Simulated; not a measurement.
**Ba2H3I: a trial structure relaxed**

Where does Ba2H3I go from the start given, structure listed in a database for this formula (P-3m1, No. 164)?

Computed with an electronic-structure code (DFT r2SCAN, scalar-relativistic, plane waves, PAW, unless a step's input says otherwise).

## (1) The structure to begin with

Symmetry: P-3m1, No. 164, trigonal system. Conventional cell: a = 4.536 Å, b = 4.536 Å, c = 8.120 Å, α = 90.00°, β = 90.00°, γ = 120.00°. Around Ba (site symmetry 3m) lie 7 H at 2.64 to 3.02 Å and 3 I at 3.66 Å. Around H (site symmetry 3m) lie 4 Ba at 2.64 to 2.67 Å. H (site symmetry -3m) has 6 H at 2.87 Å and 6 Ba at 3.02 Å as nearest neighbours. I (site symmetry -3m) is surrounded by 6 Ba at 3.66 Å.

As a file:

```cif
data_structure
_symmetry_space_group_name_H-M 'P 1'
_symmetry_Int_Tables_number 1
_cell_length_a 4.5364
_cell_length_b 4.5364
_cell_length_c 8.1196
_cell_angle_alpha 90.000
_cell_angle_beta 90.000
_cell_angle_gamma 120.000
_cell_volume 144.71
loop_
_atom_site_label
_atom_site_type_symbol
_atom_site_fract_x
_atom_site_fract_y
_atom_site_fract_z
_atom_site_occupancy
Ba1 Ba 0.66667 0.33333 0.68472 1
Ba2 Ba 0.33333 0.66667 0.31528 1
H1 H 0.66667 0.33333 0.35610 1
H2 H 0.33333 0.66667 0.64390 1
H3 H 0.00000 0.00000 0.50000 1
I1 I 0.00000 0.00000 0.00000 1
```

## (2) A first look at the start

Input file input.yaml:

```yaml
crystal:
  lattice:
    - [4.5364032317, 0.0, 0.0]
    - [-2.2682016159, 3.9286404405, 0.0]
    - [0.0, 0.0, 8.11955412]
  atoms:
    - { symbol: Ba, position: [0.66666667, 0.33333333, 0.68471938] }
    - { symbol: Ba, position: [0.33333333, 0.66666667, 0.31528062] }
    - { symbol: H, position: [0.66666667, 0.33333333, 0.35610052] }
    - { symbol: H, position: [0.33333333, 0.66666667, 0.64389948] }
    - { symbol: H, position: [0.0, 0.0, 0.5] }
    - { symbol: I, position: [0.0, 0.0, 0.0] }
basis:
  ecutwfc: 500
kpoints:
  mp_grid: { grid: [6, 6, 2] }
hamiltonian:
  xc: r2scan
scf:
  occupations: { method: gaussian, width: 0.1 }
  lower_state_search: "off"
output:
  forces: true
  stress: true
  eigenvalues: true
```

Run with:

```bash
> dft run input.yaml --threads 1 --pin off --max-ram 2560MiB --backend cpu --events-out ev --progress --plain --runs-dir out
```

Log, shortened:

```text
Warning: RAYON_NUM_THREADS=1 ignored (pool sized by the plan → 1); use --threads N
[...]
Pseudopotentials: kind: paw
Pseudopotential: Ba, paw, valence charge 10, recommended cutoff 500 eV (meta_gga), Ba.paw
Pseudopotential: H, paw, valence charge 1, recommended cutoff 500 eV (meta_gga), H.paw
Pseudopotential: I, paw, valence charge 17, recommended cutoff 500 eV (meta_gga), I.paw
Functional definition: r2SCAN
[...]
Crystal: 6 atoms, lattice volume = 144.706 Å³
Basis set: ecut = 500 eV, 3659 PW (Γ), exchange–correlation on 144×144×240 points (64 copies of the dense FFT grid, shifted against one another)
Bands: 26, of which v1, the nominal top of the filled ones, is band 20 counted from 1 (19 counted from 0)
Symmetry: 12 space group operations
Space group: P-3m1 (ITA 164), of the structure as read, at distance tolerance 5.3e-5 Å
k-points: 14 of 72
[...]
SCF iter   1: F=-19511.099493 eV  HF=-19511.027054 eV  |F-HF|=7.24e-2  |Δ(HF+E_count)|=         —  Δρ=4.26e-3  dr2=3.64e-2  dr2_τ=6.96e-3  ethr=1.77e-3  ⟨swp⟩=8.1  Hψ=2091  notcnv=0
[...]
SCF iter   7: F=-19511.117658 eV  HF=-19511.117658 eV  |F-HF|=1.84e-9  |Δ(HF+E_count)|=   2.15e-8  Δρ=1.87e-6  dr2=8.06e-9  dr2_τ=6.04e-10  ethr=2.50e-10  ⟨swp⟩=9.7  Hψ=1843  notcnv=0
[...]
SCF converged after 7 iterations
Free energy (F): -19511.117658 eV
[...]
E sigma→0 (E₀):  -19511.117658 eV
Fermi energy:    7.626049 eV
[...]
--- Forces (eV/Å), atoms counted from 1 ---
  atom   1  Ba    -0.00000000     0.00000000    -0.05188020
  atom   2  Ba     0.00000000    -0.00000000     0.05188020
  atom   3  H      0.00000000    -0.00000000     0.00931320
  atom   4  H     -0.00000000     0.00000000    -0.00931320
  atom   5  H     -0.00000000    -0.00000000     0.00000000
  atom   6  I      0.00000000     0.00000000     0.00000000
[...]
--- Stress (GPa, compression-positive) ---
       -0.461345       0.000000       0.000000
        0.000000      -0.461345       0.000000
        0.000000       0.000000      -0.379658
  P = ⅓ Tr σ = -0.4341 GPa (-4.341 kbar)
--- Band table (eV; the first three rows and the last of 14) ---
  k-point 0: bands = ["-39.8307", "-39.8286", "-39.8286", "-39.8093", "-39.8093", "-21.7596", "-21.6718", "-7.5947", "-6.4051", "-6.4051", "-6.3945", "-6.3611", "-6.2862", "-6.2862", "2.5996", "2.8282", "3.9565", "3.9565", "4.0975", "6.2359", "9.4831", "9.5665", "9.5665", "9.6498", "9.6498"]
[...]
```

Run time: 8.7 s. Hardware: 1 thread of Arm Neoverse V2, shared host; peak memory 0.73 GiB.

The probe gives pressure -0.4 GPa, largest force 0.05 eV/Å, gap on this mesh 2.72 eV. By this gap the next run takes a mesh of 6×6×4 and a smearing of 0.02 eV.

## (3) Relaxing cell and atoms

input.yaml, as its differences from that of step 2:

```diff
@@ -15,3 +15,3 @@
 kpoints:
-  mp_grid: { grid: [6, 6, 2] }
+  mp_grid: { grid: [6, 6, 4] }
 hamiltonian:
@@ -19,4 +19,3 @@
 scf:
-  occupations: { method: gaussian, width: 0.1 }
-  lower_state_search: "off"
+  occupations: { method: gaussian, width: 0.02 }
 output:
@@ -25 +24,6 @@
   eigenvalues: true
+relax:
+  adjacent_minimum: "off"
+  f_tol: 0.01
+  max_steps: 80
+  cell: { stress_tol: 0.05 }
```

Run with:

```bash
> dft run input.yaml --threads 1 --pin off --max-ram 2560MiB --backend cpu --events-out ev --progress --plain --runs-dir out
```

Log:

```text
Warning: RAYON_NUM_THREADS=1 ignored (pool sized by the plan → 1); use --threads N
Engine: dft, aarch64-unknown-linux-gnu
[... 5 set-up lines as earlier in the session ...]
  parameter k0 = 0.174
  parameter k1 = 0.065
  parameter a1 = 4.9479
  exchange = r2scan_x(k0 = k0, k1 = k1, a1 = a1)
  correlation = r2scan_c
Crystal: 6 atoms, lattice volume = 144.706 Å³
Basis set: ecut = 500 eV, 3659 PW (Γ), exchange–correlation on 144×144×240 points (64 copies of the dense FFT grid, shifted against one another)
Bands: 26, of which v1, the nominal top of the filled ones, is band 20 counted from 1 (19 counted from 0)
[... 2 set-up lines as earlier in the session ...]
k-points: 24 of 144
Non-local potential: Ba, projectors of the file, l = 0: 3, l = 1: 2, l = 2: 2, l = 3: 2
Non-local potential: H, projectors of the file, l = 0: 2, l = 1: 1
Non-local potential: I, projectors of the file, l = 0: 2, l = 1: 2, l = 2: 2, l = 3: 2
PAW form: soft (Blöchl's): semilocal exchange-correlation on the pseudo side does not see the compensation charge
PAW frozen core: Ba, regenerated for the run's functional (the file was generated under x = pbe(κ = 0.804, μ = 0.2195149727645171), c = pbe(β = 0.06672455060314922))
PAW frozen core: I, regenerated for the run's functional (the file was generated under x = pbe(κ = 0.804, μ = 0.2195149727645171), c = pbe(β = 0.06672455060314922))
PAW one-centre angular grid: Ba, 302 points (default); XC on 160 Gauss nodes
PAW one-centre angular grid: H, 302 points (default); XC on 160 Gauss nodes
PAW one-centre angular grid: I, 590 points (default); XC on 160 Gauss nodes
Initial density: superposition of atomic densities (neutral atoms: chi_scale 0, normalization atom), corrected by the library's trained network
Initial wavefunctions: pseudopotential atomic-orbital guess
Functional: x = r2scan, c = r2scan; τ floored in thin density (d = 2e-4 eV/Å³)
SCF iter   1: F=—  HF=-19511.027969 eV  |F-HF|=—  |Δ(HF+E_count)|=         —  Δρ=4.25e-3  dr2=3.66e-2  dr2_τ=6.95e-3  ethr=1.77e-3  ⟨swp⟩=9.5  Hψ=3712  notcnv=0
preconditioner: auto → Resta (q_TF=auto, 2.202 Å⁻¹)  ε∞=2.7  [insulator: Δε(μ)=2.797 eV  Ē_g=12.209 eV  σ=0.020 eV  W_gap=1.00  n_scr=22 (ndim 8)  ℏωp=15.7 eV  f_vac=0.002  D(μ)=0.00/eV (n_scr^D=0)  ε∞_Penn≈2.7]
SCF iter   2: F=—  HF=-19511.120544 eV  |F-HF|=—  |Δ(HF+E_count)|=   9.26e-2  Δρ=2.25e-3  dr2=9.63e-3  dr2_τ=3.53e-4  ethr=9.14e-5  ⟨swp⟩=3.8  Hψ=1428  notcnv=0  defer=36
SCF iter   3: F=—  HF=-19511.118649 eV  |F-HF|=—  |Δ(HF+E_count)|=   1.90e-3  Δρ=5.72e-4  dr2=3.96e-4  dr2_τ=3.90e-5  ethr=2.41e-5  ⟨swp⟩=3.9  Hψ=1306  notcnv=0  defer=36
SCF iter   4: F=—  HF=-19511.118687 eV  |F-HF|=—  |Δ(HF+E_count)|=   3.78e-5  Δρ=2.52e-4  dr2=5.28e-5  dr2_τ=5.38e-6  ethr=9.90e-7  ⟨swp⟩=2.0  Hψ=1063  notcnv=0  defer=36
SCF iter   5: F=—  HF=-19511.118690 eV  |F-HF|=—  |Δ(HF+E_count)|=   3.86e-6  Δρ=4.09e-5  dr2=2.40e-6  dr2_τ=1.11e-7  ethr=1.32e-7  ⟨swp⟩=2.0  Hψ=882  notcnv=0  defer=36
SCF iter   6: F=—  HF=-19511.118692 eV  |F-HF|=—  |Δ(HF+E_count)|=   1.44e-6  Δρ=1.54e-5  dr2=3.77e-7  dr2_τ=1.13e-8  ethr=6.01e-9  ⟨swp⟩=2.4  Hψ=1015  notcnv=0  defer=36
SCF iter   7: F=-19511.118692 eV  HF=-19511.118692 eV  |F-HF|=2.31e-9  |Δ(HF+E_count)|=   2.71e-8  Δρ=2.32e-6  dr2=1.15e-8  dr2_τ=7.52e-10  ethr=2.50e-10  ⟨swp⟩=12.7  Hψ=3352  notcnv=0
SCF 1 converged in 7 iterations: F = -19511.118692 eV  dr2 = 1.15e-8
relax step   1: F+E_penalty+E_count = -19511.11869186 eV  Δ(F+E_penalty+E_count) = +0.000e0 eV  max|allowed force component| = 5.394e-2 eV/Å  Δτ_max = 0.0000 Å  P = -0.438 GPa  Ω = 144.706 Å³  (7 SCF iters, dr2 threshold 1.00e-7 eV, accepted)
Crystal: 6 atoms, lattice volume = 141.930 Å³
Basis set: ecut = 500 eV, 3611 PW (Γ), exchange–correlation on 144×144×240 points (64 copies of the dense FFT grid, shifted against one another)
Initial density: handed on by an earlier stage of this run
Initial wavefunctions: those handed on with the density
iter 1 solved again at ethr=6.04e-5 eV; its pass at ethr=3.10e-3 eV (dr2=2.42e-2 eV) is discarded
SCF iter   1: F=—  HF=-19511.093574 eV  |F-HF|=—  |Δ(HF+E_count)|=         —  Δρ=2.30e-3  dr2=2.47e-2  dr2_τ=1.25e-2  ethr=6.04e-5  ⟨swp⟩=2.0  Hψ=4168  notcnv=0
preconditioner: auto → Resta (q_TF=auto, 2.209 Å⁻¹)  ε∞=2.7  [insulator: Δε(μ)=3.001 eV  Ē_g=12.232 eV  σ=0.020 eV  W_gap=1.00  n_scr=22 (ndim 8)  ℏωp=15.9 eV  f_vac=0.001  D(μ)=0.00/eV (n_scr^D=0)  ε∞_Penn≈2.7]
SCF iter   2: F=—  HF=-19511.115411 eV  |F-HF|=—  |Δ(HF+E_count)|=   2.18e-2  Δρ=9.62e-4  dr2=3.74e-3  dr2_τ=7.07e-5  ethr=6.04e-5  ⟨swp⟩=3.8  Hψ=1202  notcnv=0
SCF iter   3: F=—  HF=-19511.114294 eV  |F-HF|=—  |Δ(HF+E_count)|=   1.12e-3  Δρ=2.14e-4  dr2=7.69e-5  dr2_τ=2.19e-6  ethr=9.35e-6  ⟨swp⟩=3.2  Hψ=1128  notcnv=0
SCF iter   4: F=—  HF=-19511.114282 eV  |F-HF|=—  |Δ(HF+E_count)|=   1.15e-5  Δρ=5.28e-5  dr2=5.62e-6  dr2_τ=2.09e-7  ethr=1.92e-7  ⟨swp⟩=2.0  Hψ=973  notcnv=0
SCF iter   5: F=-19511.114283 eV  HF=-19511.114283 eV  |F-HF|=8.96e-8  |Δ(HF+E_count)|=   9.05e-7  Δρ=1.03e-5  dr2=1.75e-7  dr2_τ=5.28e-9  ethr=1.33e-9  ⟨swp⟩=8.3  Hψ=3575  notcnv=0
SCF 2 converged in 5 iterations: F = -19511.114283 eV  dr2 = 1.75e-7
relax step   2: F+E_penalty+E_count = -19511.11428340 eV  Δ(F+E_penalty+E_count) = +4.408e-3 eV  max|allowed force component| = 2.454e-1 eV/Å  Δτ_max = 0.0356 Å  P = +0.237 GPa  Ω = 141.930 Å³  energy of the carried Pulay correction = +2.986e-4 eV  (5 SCF iters, dr2 threshold 5.31e-7 eV, rejected (line search))
Crystal: 6 atoms, lattice volume = 143.113 Å³
iter 1 solved again at ethr=2.00e-5 eV; its pass at ethr=3.10e-3 eV (dr2=7.99e-3 eV) is discarded
SCF iter   1: F=—  HF=-19511.108196 eV  |F-HF|=—  |Δ(HF+E_count)|=         —  Δρ=1.51e-3  dr2=8.43e-3  dr2_τ=7.94e-3  ethr=2.00e-5  ⟨swp⟩=2.5  Hψ=3845  notcnv=0
preconditioner: auto → Resta (q_TF=auto, 2.206 Å⁻¹)  ε∞=2.7  [insulator: Δε(μ)=2.680 eV  Ē_g=12.247 eV  σ=0.020 eV  W_gap=1.00  n_scr=22 (ndim 8)  ℏωp=15.8 eV  f_vac=0.000  D(μ)=0.00/eV (n_scr^D=0)  ε∞_Penn≈2.7]
SCF iter   2: F=—  HF=-19511.122174 eV  |F-HF|=—  |Δ(HF+E_count)|=   1.40e-2  Δρ=6.42e-4  dr2=1.08e-3  dr2_τ=4.08e-5  ethr=2.00e-5  ⟨swp⟩=3.1  Hψ=1245  notcnv=0
SCF iter   3: F=—  HF=-19511.121940 eV  |F-HF|=—  |Δ(HF+E_count)|=   2.33e-4  Δρ=1.54e-4  dr2=2.77e-5  dr2_τ=1.10e-6  ethr=2.71e-6  ⟨swp⟩=2.5  Hψ=966  notcnv=0
SCF iter   4: F=—  HF=-19511.121962 eV  |F-HF|=—  |Δ(HF+E_count)|=   2.12e-5  Δρ=3.11e-5  dr2=1.32e-6  dr2_τ=7.18e-8  ethr=6.93e-8  ⟨swp⟩=2.0  Hψ=987  notcnv=0
SCF iter   5: F=—  HF=-19511.121928 eV  |F-HF|=—  |Δ(HF+E_count)|=   3.39e-5  Δρ=5.51e-6  dr2=4.82e-8  dr2_τ=1.76e-9  ethr=3.30e-9  ⟨swp⟩=2.1  Hψ=840  notcnv=0
SCF iter   6: F=—  HF=-19511.121928 eV  |F-HF|=—  |Δ(HF+E_count)|=   3.44e-8  Δρ=1.07e-6  dr2=2.01e-9  dr2_τ=7.03e-11  ethr=1.20e-10  ⟨swp⟩=2.0  Hψ=955  notcnv=0
SCF iter   7: F=—  HF=-19511.121928 eV  |F-HF|=—  |Δ(HF+E_count)|=  1.53e-10  Δρ=2.93e-7  dr2=1.91e-10  dr2_τ=3.55e-12  ethr=5.02e-12  ⟨swp⟩=2.0  Hψ=1102  notcnv=0
SCF iter   8: F=-19511.121928 eV  HF=-19511.121928 eV  |F-HF|=7.28e-12  |Δ(HF+E_count)|=  6.55e-11  Δρ=7.17e-8  dr2=1.16e-11  dr2_τ=2.48e-13  ethr=1.00e-12  ⟨swp⟩=6.7  Hψ=2986  notcnv=0
SCF 3 converged in 8 iterations: F = -19511.121928 eV  dr2 = 1.16e-11
relax step   3: F+E_penalty+E_count = -19511.12192775 eV  Δ(F+E_penalty+E_count) = -3.236e-3 eV  max|allowed force component| = 3.052e-3 eV/Å  Δτ_max = 0.0059 Å  P = -0.090 GPa  Ω = 143.113 Å³  energy of the carried Pulay correction = +1.706e-4 eV  (8 SCF iters, accepted)
Crystal: 6 atoms, lattice volume = 142.690 Å³
iter 1 solved again at ethr=6.18e-7 eV; its pass at ethr=3.10e-3 eV (dr2=2.47e-4 eV) is discarded
SCF iter   1: F=—  HF=-19511.122050 eV  |F-HF|=—  |Δ(HF+E_count)|=         —  Δρ=2.17e-4  dr2=2.70e-4  dr2_τ=3.38e-5  ethr=6.18e-7  ⟨swp⟩=2.0  Hψ=3715  notcnv=0
preconditioner: auto → Resta (q_TF=auto, 2.207 Å⁻¹)  ε∞=2.7  [insulator: Δε(μ)=2.758 eV  Ē_g=12.249 eV  σ=0.020 eV  W_gap=1.00  n_scr=22 (ndim 8)  ℏωp=15.9 eV  f_vac=0.000  D(μ)=0.00/eV (n_scr^D=0)  ε∞_Penn≈2.7]
SCF iter   2: F=—  HF=-19511.122154 eV  |F-HF|=—  |Δ(HF+E_count)|=   1.04e-4  Δρ=8.82e-5  dr2=5.16e-5  dr2_τ=1.54e-7  ethr=6.18e-7  ⟨swp⟩=2.4  Hψ=862  notcnv=0
SCF iter   3: F=—  HF=-19511.122134 eV  |F-HF|=—  |Δ(HF+E_count)|=   2.02e-5  Δρ=3.04e-5  dr2=2.09e-6  dr2_τ=4.48e-8  ethr=1.29e-7  ⟨swp⟩=2.0  Hψ=771  notcnv=0
SCF iter   4: F=—  HF=-19511.122101 eV  |F-HF|=—  |Δ(HF+E_count)|=   3.26e-5  Δρ=7.25e-6  dr2=1.08e-7  dr2_τ=3.61e-9  ethr=5.22e-9  ⟨swp⟩=2.0  Hψ=963  notcnv=0
SCF iter   5: F=-19511.122101 eV  HF=-19511.122101 eV  |F-HF|=1.80e-9  |Δ(HF+E_count)|=   5.48e-8  Δρ=1.31e-6  dr2=2.69e-9  dr2_τ=1.58e-10  ethr=6.64e-11  ⟨swp⟩=7.2  Hψ=3093  notcnv=0
SCF 4 converged in 5 iterations: F = -19511.122101 eV  dr2 = 2.69e-9
relax step   4: F+E_penalty+E_count = -19511.12210137 eV  Δ(F+E_penalty+E_count) = -1.736e-4 eV  max|allowed force component| = 4.440e-3 eV/Å  Δτ_max = 0.0002 Å  P = -0.001 GPa  Ω = 142.690 Å³  energy of the carried Pulay correction = +2.163e-4 eV  (5 SCF iters, dr2 threshold 2.66e-8 eV, accepted)
Initial wavefunctions: pseudopotential atomic-orbital guess (no wavefunctions were taken with the density)
iter 1 solved again at ethr=1.42e-6 eV; its pass at ethr=3.10e-3 eV (dr2=5.70e-4 eV) is discarded
SCF iter   1: F=—  HF=-19511.121916 eV  |F-HF|=—  |Δ(HF+E_count)|=         —  Δρ=1.22e-5  dr2=2.41e-8  dr2_τ=5.75e-8  ethr=1.42e-6  ⟨swp⟩=3.0  Hψ=5472  notcnv=0
eigensolver tolerance schedule: the retry pair's looser diagonalisation over-reported the residual by 23680.81 of it (diagonalisation noise at an unbounded share of the residual, at the tolerance the schedule requests for it); recorded, not acted on — ethr = c·dr2/N_el stays at c = 1.0e-1
preconditioner: auto → Resta (q_TF=auto, 2.207 Å⁻¹)  ε∞=2.7  [insulator: Δε(μ)=2.742 eV  Ē_g=12.249 eV  σ=0.020 eV  W_gap=1.00  n_scr=22 (ndim 8)  ℏωp=15.9 eV  f_vac=0.001  D(μ)=0.00/eV (n_scr^D=0)  ε∞_Penn≈2.7]
SCF iter   2: F=—  HF=-19511.121884 eV  |F-HF|=—  |Δ(HF+E_count)|=   3.23e-5  Δρ=6.31e-6  dr2=5.54e-9  dr2_τ=7.24e-9  ethr=6.01e-11  ⟨swp⟩=3.5  Hψ=1537  notcnv=0
SCF iter   3: F=—  HF=-19511.121884 eV  |F-HF|=—  |Δ(HF+E_count)|=   5.07e-8  Δρ=1.15e-6  dr2=2.88e-10  dr2_τ=3.13e-10  ethr=1.39e-11  ⟨swp⟩=2.0  Hψ=940  notcnv=0
SCF iter   4: F=-19511.121884 eV  HF=-19511.121884 eV  |F-HF|=2.55e-11  |Δ(HF+E_count)|=   1.85e-9  Δρ=1.50e-7  dr2=3.14e-11  dr2_τ=2.10e-12  ethr=1.00e-12  ⟨swp⟩=6.9  Hψ=2839  notcnv=0
SCF 5 converged in 4 iterations: F = -19511.121884 eV  dr2 = 3.14e-11
relax step   5: F+E_penalty+E_count = -19511.12188373 eV  Δ(F+E_penalty+E_count) = +2.176e-4 eV  max|allowed force component| = 4.436e-3 eV/Å  Δτ_max = 0.0000 Å  P = -0.002 GPa  Ω = 142.690 Å³  stress off target by 6.66e-3 GPa  SCF on the basis re-selected at this cell (its energy is not comparable with the rows above)  (4 SCF iters)
basis re-selected at this cell: Δ(F+E_penalty+E_count) = +2.176e-4 eV, ΔP = -0.001 GPa vs the last step (what re-selecting the basis moved, of the pressure what is left beyond the Pulay correction that the steps carried, after the strain that the cell walked since its last selection, with what the two solves' SCF thresholds leave and, on support functions, any second-order correction that the steps lacked; it is no measure of the basis error at this ecutwfc). This SCF's stress stands 6.66e-3 GPa from its target on what of the cell is left free (relax.cell.stress_tol is 5.00e-2 GPa) and its largest allowed force component is 4.44e-3 eV/Å (relax.f_tol is 1.00e-2 eV/Å): within both
SCF converged after 4 iterations
Free energy (F): -19511.121884 eV
Harris-Foulkes:  -19511.121884 eV  (|F-HF|=2.55e-11)
Internal energy: -19511.121884 eV  (E = F + TS)
E sigma→0 (E₀):  -19511.121884 eV
Fermi energy:    7.760470 eV
--- Per-component energies (eV) ---
  E_band       = -526.836208
  E_kinetic    = 566.277441
  E_local      = -2844.593546  (includes V_loc(G=0)·N_el)
  E_nonlocal   = 25.292182
  E_hartree    = 1338.730878
  E_xc         = -463.732354
  E_vxc        = -473.689476  (∫ρ·V_xc dr)
  E_paw        = -15344.042793  (= ΣΔE_a)
  E_vpaw       = -501.400357  (= ΣTr[D̂ρ^β])
  E_aug_tail   = -0.001249  (compensation charges beyond the density's cutoff)
  E_vtau       = 23.817207  (kinetic-family band-sum trace: ∫τ·v_τ [+ j·A + Jᵃ·Aᵃ] dr)
  E_ewald      = -2789.266327
  E_core_change = 0.213885  (= ΣΔE_core)
  E_smearing   = -0.000000  (= −TS)
  E_closure    = 0.000000  (closes the sum)
  Σ components = -19511.121884   (vs F -19511.121884, Δ=0.00e0)
--- Forces (eV/Å), atoms counted from 1 ---
  atom   1  Ba     0.00000000     0.00000000    -0.00043731
  atom   2  Ba    -0.00000000    -0.00000000     0.00043731
  atom   3  H     -0.00000000    -0.00000000    -0.00443604
  atom   4  H      0.00000000     0.00000000     0.00443604
  atom   5  H     -0.00000000     0.00000000     0.00000000
  atom   6  I     -0.00000000     0.00000000     0.00000000
  max |Σ_I F_I| component: 2.78e-17 eV/Å
--- Stress (GPa, compression-positive) ---
       -0.005712      -0.000000       0.000000
        0.000000      -0.005712       0.000000
        0.000000       0.000000       0.006656
  P = ⅓ Tr σ = -0.0016 GPa (-0.016 kbar)
--- Band table (eV; the first three rows and the last of 24) ---
  k-point 0: bands = ["-39.6953", "-39.6931", "-39.6931", "-39.6730", "-39.6730", "-21.5888", "-21.4939", "-7.4752", "-6.2320", "-6.2320", "-6.2170", "-6.2077", "-6.1062", "-6.1062", "2.7203", "2.9435", "4.1128", "4.1128", "4.1946", "6.3587", "9.6372", "9.7079", "9.7079", "9.7828", "9.7828", "11.0042"]
  k-point 1: bands = ["-39.6953", "-39.6930", "-39.6930", "-39.6730", "-39.6730", "-21.5881", "-21.4947", "-7.4123", "-6.5808", "-6.2326", "-6.2326", "-6.1055", "-6.1055", "-5.8948", "2.2859", "3.4374", "4.1053", "4.1053", "4.1957", "6.3726", "9.5934", "9.5934", "9.7351", "10.0114", "10.0114", "10.9445"]
  k-point 2: bands = ["-39.6953", "-39.6931", "-39.6931", "-39.6731", "-39.6731", "-21.5874", "-21.4954", "-7.3244", "-6.7828", "-6.2332", "-6.2332", "-6.1049", "-6.1049", "-5.7685", "2.0786", "3.7096", "4.0979", "4.0979", "4.1940", "6.3893", "9.5150", "9.5150", "9.8377", "10.3218", "10.3218", "10.6979"]
  k-point 23: bands = ["-39.6952", "-39.6931", "-39.6931", "-39.6729", "-39.6729", "-21.5079", "-21.5079", "-7.0347", "-6.7150", "-6.7150", "-6.5775", "-6.2131", "-6.2131", "-5.9458", "2.9784", "2.9784", "3.1930", "4.5224", "4.5663", "4.5663", "10.1266", "10.1266", "10.3450", "11.5164", "11.5164", "11.5427"]
--- Relaxed structure (4 steps of the walk, 3 accepted, 1 SCFs on fresh bases) ---
  F+E_penalty+E_count = -19511.12188373 eV   max|allowed force component| = 4.436e-3 eV/Å   (the final SCF, on the basis selected at the relaxed cell)
  cell:  # Å, volume = 142.6896 Å³
    - [4.511439610068142, 2.8708566541472012e-11, -1.4259465166843649e-18]
    - [-2.2557198050589338, 3.9070213099440187, 7.129732583421798e-19]
    - [-2.55225325506379e-18, -1.624463044303808e-29, 8.095269697956956]
  atoms:
    - { symbol: Ba, position: [0.6666666666666667, 0.33333333333333337, 0.6840145036521896] }
    - { symbol: Ba, position: [0.33333333333333337, 0.6666666666666665, 0.3159854963478105] }
    - { symbol: H, position: [0.6666666666666667, 0.33333333333333337, 0.3567448127205046] }
    - { symbol: H, position: [0.33333333333333337, 0.6666666666666665, 0.6432551872794954] }
    - { symbol: H, position: [0.0, 2.0851716120498335e-35, 0.5] }
    - { symbol: I, position: [-6.805894532317078e-36, 2.8511530205578123e-35, 1.390935076377988e-22] }
```

Run time: 52 s. Hardware: 1 thread of Arm Neoverse V2, shared host; peak memory 0.79 GiB.

Step by step:

```csv
step,E - E(step 1) (eV/cell),largest force component (eV/Å),pressure (GPa),volume (Å³)
1,0.0000,0.0539,-0.44,144.71
2,0.0044,0.2454,0.24,141.93
3,-0.0032,0.0031,-0.09,143.11
4,-0.0034,0.0044,0.00,142.69
5,-0.0032,0.0044,0.00,142.69
```

Step 1 is the start. Step 5 repeats the geometry before it on a plane-wave basis chosen anew for that cell, so its energy need not be comparable with the rows above. Step 2 was tried and not accepted.

|  | before | after | change |
| --- | --- | --- | --- |
| a (Å) | 4.536 | 4.511 | -0.6 % |
| b (Å) | 4.536 | 4.511 | -0.6 % |
| c (Å) | 8.120 | 8.095 | -0.3 % |
| volume (Å³/atom) | 24.12 | 23.78 | -1.4 % |
| shortest distance (Å) | 2.640 | 2.625 | -0.5 % |
| space group (0.01 Å) | P-3m1 | P-3m1 | same |

The run keeps the 12 symmetry operations of the start, so it could not have lowered the symmetry.

[end of part 1 of 2]
